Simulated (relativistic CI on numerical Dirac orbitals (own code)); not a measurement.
# Rf XXXIV (Rf³³⁺): levels and lines

Aim: the low levels of Rf³³⁺, their labels and the strongest lines; runs with one setting changed show what the result hangs on.

Program: relativistic CI on numerical Dirac orbitals (own code) version 4. Level of theory: Dirac-Coulomb-Breit CI, KLI orbitals optimised for each configuration, model QED (radiative potential, 1s self-energy scaled to tabulated hydrogen-like ionisation energies). These are calculated values, not measurements, unless marked.

**1. Starting point**

| Item | Value |
| --- | --- |
| ion | Rf³³⁺ (Rf XXXIV) |
| nuclear charge | 104 |
| electrons | 71 |
| isotope | A = 267 |
| first configuration typed | [Xe] 4f14 5d3 |

The outer shells:

first configuration typed
```
[Xe] core
4f [↑↓][↑↓][↑↓][↑↓][↑↓][↑↓][↑↓]
5d [↑ ][↑ ][↑ ][  ][  ]
```

**2. Base run**

The run's settings:

```ini
atom Rf  Z=104  charge=33  electrons=71
nucleus A=267  rms_radius_fm=5.9532
hamiltonian dirac-coulomb  breit=on  qed=on  c_scale=1
orbitals kli  potential=per-configuration
slater_scale 1
correlation none
mixing on
configurations
  [Xe] 4f14 5d3
  [Xe] 4f14 5d2 5f
  [Kr] 4d10 4f14 5s2 5p5 5d4
  [Xe] 4f14 5d2 5g
  [Xe] 4f14 5d2 6s
  [Kr] 4d10 4f14 5s2 5p5 5d3 5f
  [Kr] 4d10 4f14 5s 5p6 5d4
  [Xe] 4f14 5d 5f 6s
  [Xe] 4f14 5d2 6p
  [Kr] 4d10 4f14 5s2 5p5 5d3 5g
  [Kr] 4d10 4f14 5s 5p6 5d3 5f
  [Xe] 4f14 5d 6s 6p
  [Xe] 4f14 5d2 6d
  [Xe] 4f14 5d 5f 5g
  [Kr] 4d10 4f14 5s2 5p5 5d3 6s
  [Kr] 4d10 4f14 5s 5p6 5d3 5g
  [Xe] 4f14 5d2 6f
  [Xe] 4f14 5d 5g 6p
  [Xe] 4f14 5d2 7s
  [Xe] 4f14 5d2 7p
  [Xe] 4f14 5d2 6g
  [Kr] 4d10 4f14 5s 5p6 5d2 5f 6s
  [Xe] 4f14 5d2 7d
  [Xe] 4f14 5d 5f2
  [Xe] 4f14 5f3
  [Xe] 4f14 5f2 5g
  [Xe] 4f14 5f2 6s
  [Kr] 4d10 4f14 5s2 5p5 5d 5f3
  [Xe] 4f14 5d 6s2
  [Xe] 4f14 5f 6s2
  [Xe] 4f14 5g 6s2
  [Kr] 4d10 4f14 5s2 5p5 5d 5f 6s2
  [Xe] 4f14 5d 6p2
  [Xe] 4f14 5f 6p2
  [Xe] 4f14 5g 6p2
  [Xe] 4f14 6s 6p2
  [Kr] 4d10 4f14 5s2 5p5 5d 5f 6p2
end
```

Started as:

```bash
$ python run_levels.py task.json out
```

One command runs all members of the session, one after another, from task.json.

From the run's result record (rounded, not every field):

```text
status: converged
levels [i, E_cm, J2, conf, term, w_term, jj, w_jj, g, tau_s, A_per_gI_MHz, B_per_Q_MHz]:
  - [0, 0, 3, "5s2 5p6 5d3", "4F", 0.4264, "5d3/2^3", 0.9812, 0.7363, "-", 2.735e+04, -2.018e+04]
  - [1, 179932.34, 5, "5s2 5p6 5d3", "4F", 0.8028, "5d3/2^2 5d5/2", 0.9852, 1.06, 7.503e-06, 1.526e+04, -1.117e+04]
  - [2, 193093.75, 3, "5s2 5p6 5d3", "4P", 0.3812, "5d3/2^2 5d5/2", 0.984, 1.174, 9.554e-06, 1.209e+04, -2525]
  - [3, 205241.05, 9, "5s2 5p6 5d3", "2H", 0.4763, "5d3/2^2 5d5/2", 0.9877, 1.035, "-", 1.737e+04, 1.903e+04]
  - [4, 205343.6, 7, "5s2 5p6 5d3", "2G", 0.4954, "5d3/2^2 5d5/2", 0.9739, 1.041, 0.002196, 1.684e+04, 7116]
  - [5, 206446.33, 1, "5s2 5p6 5d3", "4P", 0.5671, "5d3/2^2 5d5/2", 0.9899, 1.809, 2.503e-05, -1.265e+04, "-"]
  - [6, 261857.86, 5, "5s2 5p6 5d3", "2D", 0.4583, "5d3/2^2 5d5/2", 0.9659, 1.232, 7.566e-05, 1.004e+04, 3.152e+04]
  - [7, 382090.92, 7, "5s2 5p6 5d3", "4F", 0.6836, "5d3/2 5d5/2^2", 0.983, 1.133, 4.179e-06, 1.181e+04, -4058]
  - [8, 394303.22, 9, "5s2 5p6 5d3", "4F", 0.4905, "5d3/2 5d5/2^2", 0.9802, 1.137, 7.138e-06, 1.278e+04, 3606]
  - [9, 404866.66, 3, "5s2 5p6 5d3", "4P", 0.4008, "5d3/2 5d5/2^2", 0.9885, 1.116, 3.668e-06, 1.444e+04, -1.802e+04]
  - [10, 411876.36, 1, "5s2 5p6 5d3", "2P", 0.5669, "5d3/2 5d5/2^2", 0.9898, 1.521, 5.47e-06, -6954, "-"]
  - [11, 412936.06, 5, "5s2 5p6 5d3", "4P", 0.4433, "5d3/2 5d5/2^2", 0.967, 1.317, 6.681e-06, 3260, 2.114e+04]
  - [12, 416867.85, 11, "5s2 5p6 5d3", "2H", 0.991, "5d3/2 5d5/2^2", 0.991, 1.088, 1.799e-05, 1.452e+04, 3.85e+04]
  - [13, 435932.02, 5, "5s2 5p6 5d3", "2D", 0.4462, "5d3/2 5d5/2^2", 0.9785, 1.087, 1.13e-05, 1.597e+04, -7591]
  - [14, 436764.78, 7, "5s2 5p6 5d3", "2F", 0.7608, "5d3/2 5d5/2^2", 0.982, 1.087, 1.401e-05, 1.525e+04, 8647]
  - [15, 487213.55, 3, "5s2 5p6 5d3", "2D", 0.8142, "5d3/2 5d5/2^2", 0.9694, 0.8682, 6.973e-06, 2.511e+04, 2.562e+04]
  - [16, 596503.49, 9, "5s2 5p6 5d3", "2G", 0.4831, "5d5/2^3", 0.9835, 1.172, 3.575e-06, 1.009e+04, 2159]
  - [17, 627524.08, 3, "5s2 5p6 5d3", "2P", 0.429, "5d5/2^3", 0.9716, 1.156, 3.383e-06, 1.023e+04, 906.8]
  - [18, 654485.17, 5, "5s2 5p6 5d3", "2D", 0.5904, "5d5/2^3", 0.9722, 1.175, 2.825e-06, 1.012e+04, 1722]
  - [19, 1137721.2, 3, "5s2 5p5 5d4", "4P*", 0.2071, "5p3/2^3 5d3/2^4", 0.9525, 1.443, 1.263e-10, 5.499e+04, -1.232e+05]
  - [20, 1296436.8, 5, "5s2 5p5 5d4", "6D*", 0.2678, "5p3/2^3 5d3/2^3 5d5/2", 0.9519, 1.496, 1.222e-10, 2.968e+04, -1.067e+05]
  - [21, 1320655.5, 1, "5s2 5p5 5d4", "4P*", 0.276, "5p3/2^3 5d3/2^3 5d5/2", 0.9698, 1.754, 5.908e-11, 1.276e+04, "-"]
  - [22, 1321819.9, 7, "5s2 5p5 5d4", "4D*", 0.2339, "5p3/2^3 5d3/2^3 5d5/2", 0.9307, 1.284, 1.227e-10, 2.546e+04, -3.69e+04]
  - [23, 1324247.5, 9, "5s2 5p5 5d4", "4F*", 0.2883, "5p3/2^3 5d3/2^3 5d5/2", 0.9485, 1.215, 1.536e-10, 2.489e+04, -2.412e+04]
  - [24, 1325838.8, 3, "5s2 5p5 5d4", "2D*", 0.2622, "5p3/2^3 5d3/2^3 5d5/2", 0.9621, 1.286, 1.261e-10, 3.113e+04, -2.228e+04]
  - [25, 1341217.3, 11, "5s2 5p5 5d4", "4G*", 0.3213, "5p3/2^3 5d3/2^3 5d5/2", 0.9691, 1.159, 2.224e-10, 2.705e+04, -1.289e+05]
  - [26, 1343715.7, 7, "5s2 5p5 5d4", "2G*", 0.2314, "5p3/2^3 5d3/2^3 5d5/2", 0.9452, 1.077, 1.015e-10, 1.749e+04, 7.543e+04]
  - [27, 1357369.7, 5, "5s2 5p5 5d4", "4F*", 0.2425, "5p3/2^3 5d3/2^3 5d5/2", 0.9543, 1.051, 1.001e-10, 1.639e+04, 1.884e+04]
  - [28, 1364930, 3, "5s2 5p5 5d4", "4D*", 0.2265, "5p3/2^3 5d3/2^3 5d5/2", 0.9101, 1.423, 1.048e-10, 3456, 5.135e+04]
  - [29, 1375680.7, 5, "5s2 5p5 5d4", "4D*", 0.2467, "5p3/2^3 5d3/2^3 5d5/2", 0.9355, 1.252, 7.532e-11, 1.921e+04, 7.467e+04]
  - [30, 1386933.5, 9, "5s2 5p5 5d4", "2G*", 0.3031, "5p3/2^3 5d3/2^3 5d5/2", 0.9531, 1.13, 2.537e-10, 2.615e+04, -2.947e+04]
  - [31, 1393198.9, 7, "5s2 5p5 5d4", "4F*", 0.2492, "5p3/2^3 5d3/2^3 5d5/2", 0.9436, 1.146, 1.676e-10, 2.703e+04, 8223]
  - [32, 1413553.6, 5, "5s2 5p5 5d4", "4G*", 0.3185, "5p3/2^3 5d3/2^3 5d5/2", 0.7483, 0.8257, 3.649e-12, 1.125e+04, -2.265e+04]
  - [33, 1442865.8, 1, "5s2 5p5 5d4", "4D*", 0.3247, "5p3/2^3 5d3/2^3 5d5/2", 0.8259, 0.7584, 1.614e-12, 5.087e+04, "-"]
  - [34, 1444060, 3, "5s2 5p5 5d4", "2D*", 0.3156, "5p3/2^3 5d3/2^3 5d5/2", 0.7169, 0.8209, 2.677e-12, 1.555e+04, 87.09]
  - "... 365 more rows left out ..."
lines, the strongest and those to the lowest levels [upper, lower, type, S_au, A_per_s, branching]:
  - [1, 0, "M1", 5.089, 1.333e+05, 1]
  - [2, 0, "M1", 2.152, 1.045e+05, 0.998]
  - [5, 0, "M1", 0.3297, 3.913e+04, 0.9793]
  - [6, 0, "M1", 0.1429, 1.153e+04, 0.8726]
  - [7, 1, "M1", 6.959, 1.938e+05, 0.8101]
  - [9, 1, "M1", 0.9203, 7.063e+04, 0.2591]
  - [9, 2, "M1", 2.579, 1.652e+05, 0.6059]
  - [11, 1, "M1", 0.259, 1.473e+04, 0.09839]
  - [11, 2, "M1", 2.009, 9.594e+04, 0.641]
  - [13, 1, "M1", 0.06032, 4550, 0.05143]
  - [14, 1, "M1", 0.07166, 4093, 0.05735]
  - [15, 1, "M1", 0.1518, 2.969e+04, 0.207]
  - [15, 2, "M1", 0.09993, 1.715e+04, 0.1196]
  - [169, 0, "E2", 0.04373, 3.648e+07, 0.1914]
  - [169, 1, "E2", 0.09197, 4.754e+07, 0.2495]
  - [169, 2, "E2", 0.08171, 4.071e+07, 0.2137]
  - [175, 0, "E2", 0.1701, 9.664e+07, 0.3584]
  - [175, 1, "E2", 0.05364, 1.892e+07, 0.07019]
  - [175, 2, "E2", 0.02126, 7.228e+06, 0.02681]
  - [179, 3, "E1", 4.716, 4.6e+12, 0.9891]
  - [183, 4, "E1", 2.157, 2.563e+12, 0.653]
  - [186, 0, "E2", 0.04358, 8.35e+07, 0.3066]
  - [186, 1, "E2", 0.01821, 2.192e+07, 0.08047]
  - [200, 8, "E1", 2.611, 2.335e+12, 0.6607]
  - [208, 12, "E1", 4.628, 3.571e+12, 1]
  - [211, 1, "E2", 0.1395, 6.098e+07, 0.2457]
  - [211, 2, "E2", 0.05824, 2.462e+07, 0.09924]
  - [221, 16, "E1", 3.094, 2.19e+12, 0.8987]
  - [248, 3, "E1", 1.374, 3.942e+12, 0.8194]
  - [258, 3, "E1", 1.204, 4.87e+12, 0.5643]
  - [328, 11, "E1", 1.032, 4.03e+12, 0.5694]
  - [329, 12, "E1", 1.437, 4.476e+12, 0.6871]
  - [330, 8, "E1", 0.7517, 2.006e+12, 0.2635]
  - [330, 12, "E1", 2.156, 5.599e+12, 0.7355]
  - [353, 14, "E1", 0.7869, 3.086e+12, 0.6584]
  - [395, 15, "E1", 0.7688, 5.969e+12, 0.9418]
n_levels_all: 9538
total_energy [Ha]: -38110.335589
configurations [conf, odd, states, E_av_cm, breit_Ha, qed_Ha, corr_Ha]:
  - ["5s2 5p6 5d3", 0, 120, 404327, 59.28, 42.81, "-"]
  - ["5s2 5p6 5d2 5f", 1, 630, 1.95184e+06, 59.26, 42.81, "-"]
  - ["5s2 5p5 5d4", 1, 1260, 2.09581e+06, 59.24, 42.8, "-"]
  - ["5s2 5p6 5d2 5g", 0, 810, 3.3516e+06, 59.25, 42.81, "-"]
  - ["5s2 5p6 5d2 6s", 0, 90, 2.23851e+06, 59.29, 42.83, "-"]
  - ["5s2 5p5 5d3 5f", 0, 10080, 3.62977e+06, 59.22, 42.8, "-"]
  - ["5s 5p6 5d4", 0, 420, 3.7128e+06, 59.24, 42.75, "-"]
  - ["5s2 5p6 5d 5f 6s", 1, 280, 3.79624e+06, 59.26, 42.83, "-"]
  - ["5s2 5p6 5d2 6p", 1, 270, 2.94001e+06, 59.29, 42.81, "-"]
  - ["5s2 5p5 5d3 5g", 1, 12960, 5.03197e+06, 59.21, 42.8, "-"]
  - ["5s 5p6 5d3 5f", 1, 3360, 5.25109e+06, 59.22, 42.75, "-"]
  - ["5s2 5p6 5d 6s 6p", 1, 120, 4.78686e+06, 59.29, 42.84, "-"]
  - ["5s2 5p6 5d2 6d", 0, 450, 3.72463e+06, 59.27, 42.81, "-"]
  - ["5s2 5p6 5d 5f 5g", 1, 2520, 4.90267e+06, 59.23, 42.81, "-"]
  - "... 23 more rows left out ..."
radial 5s2 5p6 5d3 [Ha, bohr]: {"<r^-3>(5d)": 186.41, "<r^1>(5d)": 0.5969, "<r^2>(5d)": 0.40065, "<r^4>(5d)": 0.22223, "F2(5d,5d)": 0.79199, "F4(5d,5d)": 0.54915, "zeta(5d)": 0.37018}
radial 5s2 5p6 5d2 5f [Ha, bohr]: {"<r^-3>(5d)": 186.54, "<r^1>(5d)": 0.59685, "<r^2>(5d)": 0.40062, "<r^4>(5d)": 0.22228, "F2(5d,5d)": 0.79191, "F4(5d,5d)": 0.54905, "zeta(5d)": 0.37105, "<r^-3>(5f)": 37.362, "<r^1>(5f)": 0.63386, "<r^2>(5f)": 0.45547, "<r^4>(5f)": 0.29633, "<r^6>(5f)": 0.24912, "F2(5d,5f)": 0.75497, "F4(5d,5f)": 0.51793, "G1(5d,5f)": 0.93191, "G3(5d,5f)": 0.60197, "G5(5d,5f)": 0.44198, "zeta(5f)": 0.065008}
ionisation_energy [eV]: 1072.95
```

Run time: 10 s. Hardware: 1 thread of Intel Xeon 6975P-C (Granite Rapids), shared host.

The lowest levels, by name:

```csv
level,energy (cm⁻¹),LS purity (%),jj purity (%),radiative lifetime (s)
5d3 [5d3/2^3] J=3/2,0.0,43,98,-
5d3 4F5/2,179932,80,99,7.5e-06
5d3 [5d3/2^2 5d5/2] J=3/2,193094,38,98,9.6e-06
5d3 [5d3/2^2 5d5/2] J=9/2,205241,48,99,-
5d3 [5d3/2^2 5d5/2] J=7/2,205344,50,97,0.0022
5d3 [5d3/2^2 5d5/2] J=1/2,206446,57,99,2.5e-05
5d3 [5d3/2^2 5d5/2] J=5/2 (ii),261858,46,97,7.6e-05
5d3 [5d3/2 5d5/2^2] J=7/2,382091,68,98,4.2e-06
5d3 [5d3/2 5d5/2^2] J=9/2,394303,49,98,7.1e-06
5d3 [5d3/2 5d5/2^2] J=3/2,404867,40,99,3.7e-06
5d3 [5d3/2 5d5/2^2] J=1/2,411876,57,99,5.5e-06
5d3 [5d3/2 5d5/2^2] J=5/2,412936,44,97,6.7e-06
5d3 2H11/2,416868,99,99,1.8e-05
5d3 [5d3/2 5d5/2^2] J=5/2 (ii),435932,45,98,1.1e-05
```

Where the configurations lie:

```csv
configuration,levels among the lowest 60,parity,lowest (eV),highest (eV)
5d3,19,even,0.00,81.15
5p5 5d4,39,odd,141.06,194.45
5d2 5f,2,odd,195.12,195.45
```

Strongest E1 lines among the lowest 400 of 9538 levels, by gA:

```csv
upper,lower,wavelength (nm),A (1/s)
5p5 5d4 [5p1/2 5p3/2^4 5d3/2^2 5d5/2^2] J=11/2° (ii),5d3 2H11/2,4.021,5.6e+12
5d2 5f [5d3/2 5d5/2 5f5/2] J=11/2° (ii),5d3 [5d3/2^2 5d5/2] J=9/2,5.573,4.6e+12
5d2 5f 2I°13/2,5d3 2H11/2,5.724,3.57e+12
5p5 5d4 [5p1/2 5p3/2^4 5d3/2^2 5d5/2^2] J=9/2° (iv),5d3 2H11/2,4.021,4.48e+12
5p5 5d4 [5p1/2 5p3/2^4 5d3/2^3 5d5/2] J=9/2°,5d3 [5d3/2^2 5d5/2] J=9/2,4.134,3.94e+12
5p5 5d4 [5p1/2 5p3/2^4 5d3/2^3 5d5/2] J=7/2° (ii),5d3 [5d3/2^2 5d5/2] J=9/2,3.971,4.87e+12
5p5 5d4 [5p1/2 5p3/2^4 5d3/2^2 5d5/2^2] J=7/2° (iv),5d3 [5d3/2 5d5/2^2] J=5/2,4.018,4.03e+12
5d2 5f 4G°11/2 + 2I° (ii),5d3 [5d3/2 5d5/2^2] J=9/2,5.737,2.34e+12
5d2 5f [5d5/2^2 5f7/2] J=11/2° (ii),5d3 [5d5/2^3] J=9/2,6.201,2.19e+12
5d2 5f 2H°9/2 + 2G° (ii),5d3 [5d3/2^2 5d5/2] J=7/2,5.546,2.56e+12
```

**3. Correlation estimate p86**

Settings: those of step 2 with these lines changed.

```diff
@@ -5,3 +5,3 @@
 slater_scale 1
-correlation none
+correlation p86
 mixing on
```

From the record:

```text
status: converged
levels [i, E_cm, J2, conf, term, w_term, w_jj]:
  - [0, 0, 3, "5s2 5p6 5d3", "4F", 0.4264, 0.9812]
  - [1, 179931.88, 5, "5s2 5p6 5d3", "4F", 0.8028, 0.9852]
  - [2, 193095.4, 3, "5s2 5p6 5d3", "4P", 0.3812, 0.984]
  - [3, 205245.68, 9, "5s2 5p6 5d3", "2H", 0.4763, 0.9877]
  - [4, 205347.1, 7, "5s2 5p6 5d3", "2G", 0.4954, 0.9739]
  - [5, 206449.38, 1, "5s2 5p6 5d3", "4P", 0.5671, 0.9899]
  - [6, 261863.47, 5, "5s2 5p6 5d3", "2D", 0.4583, 0.9659]
  - [7, 382092.12, 7, "5s2 5p6 5d3", "4F", 0.6836, 0.983]
  - [8, 394306.56, 9, "5s2 5p6 5d3", "4F", 0.4906, 0.9802]
  - [9, 404867.92, 3, "5s2 5p6 5d3", "4P", 0.4008, 0.9885]
  - [10, 411880.76, 1, "5s2 5p6 5d3", "2P", 0.567, 0.9898]
  - [11, 412940.23, 5, "5s2 5p6 5d3", "4P", 0.4433, 0.9671]
  - [12, 416875.6, 11, "5s2 5p6 5d3", "2H", 0.9911, 0.9911]
  - [13, 435938.26, 5, "5s2 5p6 5d3", "2D", 0.4462, 0.9785]
  - [14, 436773, 7, "5s2 5p6 5d3", "2F", 0.7609, 0.982]
  - [15, 487217.57, 3, "5s2 5p6 5d3", "2D", 0.8142, 0.9694]
  - "... 384 more rows left out ..."
n_levels_all: 9538
total_energy [Ha]: -38116.010484
configurations [conf, odd, states, E_av_cm, breit_Ha, qed_Ha, corr_Ha]:
  - ["5s2 5p6 5d3", 0, 120, 404300, 59.28, 42.81, -5.675]
  - ["5s2 5p6 5d2 5f", 1, 630, 1.95343e+06, 59.26, 42.81, -5.668]
  - ["5s2 5p5 5d4", 1, 1260, 2.09693e+06, 59.24, 42.8, -5.67]
  - ["5s2 5p6 5d2 5g", 0, 810, 3.36772e+06, 59.25, 42.81, -5.601]
  - ["5s2 5p6 5d2 6s", 0, 90, 2.24825e+06, 59.29, 42.83, -5.631]
  - ["5s2 5p5 5d3 5f", 0, 10080, 3.63243e+06, 59.22, 42.8, -5.663]
  - ["5s 5p6 5d4", 0, 420, 3.71394e+06, 59.24, 42.75, -5.67]
  - ["5s2 5p6 5d 5f 6s", 1, 280, 3.80708e+06, 59.26, 42.83, -5.626]
  - ["5s2 5p6 5d2 6p", 1, 270, 2.95167e+06, 59.29, 42.81, -5.622]
  - ["5s2 5p5 5d3 5g", 1, 12960, 5.04934e+06, 59.21, 42.8, -5.596]
  - ["5s 5p6 5d3 5f", 1, 3360, 5.25372e+06, 59.22, 42.75, -5.663]
  - ["5s2 5p6 5d 6s 6p", 1, 120, 4.80398e+06, 59.29, 42.84, -5.597]
  - ["5s2 5p6 5d2 6d", 0, 450, 3.73741e+06, 59.27, 42.81, -5.617]
  - ["5s2 5p6 5d 5f 5g", 1, 2520, 4.92044e+06, 59.23, 42.81, -5.594]
  - "... 23 more rows left out ..."
ionisation_energy [eV]: 1074.86
```

It took 9.9 s on 1 thread of Intel Xeon 6975P-C (Granite Rapids), shared host.

How the levels moved (cm⁻¹, from the main run's lowest level):

```csv
level,main run,shift
5d3 4F5/2,179932,-0.5
5d3 [5d3/2^2 5d5/2] J=3/2,193094,+1.6
5d3 [5d3/2^2 5d5/2] J=9/2,205241,+4.6
5d3 [5d3/2^2 5d5/2] J=7/2,205344,+3.5
5d3 [5d3/2^2 5d5/2] J=1/2,206446,+3.0
5d3 [5d3/2^2 5d5/2] J=5/2 (ii),261858,+5.6
5d3 [5d3/2 5d5/2^2] J=7/2,382091,+1.2
5d3 [5d3/2 5d5/2^2] J=9/2,394303,+3.3
5d3 [5d3/2 5d5/2^2] J=3/2,404867,+1.3
5d3 [5d3/2 5d5/2^2] J=1/2,411876,+4.4
5d3 [5d3/2 5d5/2^2] J=5/2,412936,+4.2
5d3 2H11/2,416868,+7.8
```

(Part 1 of 2 ends here.)
